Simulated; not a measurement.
# CaCo2As2: the cost of one run


## Step 1: The structure to begin with

It takes space group I4/mmm (No. 139, tetragonal). Conventional cell: a = 4.009 Å, b = 4.009 Å, c = 10.094 Å, α = 90.00°, β = 90.00°, γ = 90.00°. Ca (site symmetry 4/mmm) has 8 As at 3.15 Å and 8 Co at 3.22 Å as nearest neighbours. Co (site symmetry -4m2) is surrounded by 4 As at 2.31 Å. As (site symmetry 4mm) has 4 Co at 2.31 Å and 1 As at 2.76 Å and 4 Ca at 3.15 Å as nearest neighbours.

Coordinates:

```cif
data_structure
_symmetry_space_group_name_H-M 'I4/mmm'
_symmetry_Int_Tables_number 139
_cell_length_a 4.0087
_cell_length_b 4.0087
_cell_length_c 10.0940
_cell_angle_alpha 90.000
_cell_angle_beta 90.000
_cell_angle_gamma 90.000
_cell_volume 162.21
loop_
_atom_site_label
_atom_site_type_symbol
_atom_site_symmetry_multiplicity
_atom_site_Wyckoff_symbol
_atom_site_fract_x
_atom_site_fract_y
_atom_site_fract_z
_atom_site_occupancy
Ca1 Ca 2 a 0.00000 0.00000 0.00000 1
Co1 Co 4 d 0.00000 0.50000 0.25000 1
As1 As 4 e 0.00000 0.00000 0.36348 1
```

Starting moments: Co 1.50 μB.

## Step 2: First run, at the start cell

input.yaml reads:

```yaml
crystal:
  lattice:
    - [-2.0043614094, 2.0043614094, 5.0470084001]
    - [2.0043614094, -2.0043614094, 5.0470084001]
    - [2.0043614094, 2.0043614094, -5.0470084001]
  atoms:
    - { symbol: Ca, position: [0.0, 0.0, 0.0] }
    - { symbol: Co, position: [0.75, 0.25, 0.5], spin: 1.5 }
    - { symbol: Co, position: [0.25, 0.75, 0.5], spin: 1.5 }
    - { symbol: As, position: [0.36348384, 0.36348384, 0.0] }
    - { symbol: As, position: [0.63651616, 0.63651616, 0.0] }
basis:
  ecutwfc: 420
  ecutrho_ratio: 4
kpoints:
  mp_grid: { grid: [8, 8, 8] }
hamiltonian:
  xc: pbe
scf:
  occupations: { method: gaussian, width: 0.05 }
output:
  forces: true
  stress: true
  eigenvalues: true
  populations: true
magnetization:
  spin_polarized: true
relax:
  f_tol: 0.03
  max_steps: 60
  cell: { stress_tol: 0.3 }
```

Started as:

```bash
$ dft run input.yaml --threads 4 --pin off --max-ram 10240MiB --backend cpu --events-out ev --progress --plain --runs-dir out
```

Q: Estimate wall time and peak memory on 4 threads of Intel Xeon at 2.70GHz, shared host.

About 40 s, with a peak of 0.71 GiB.
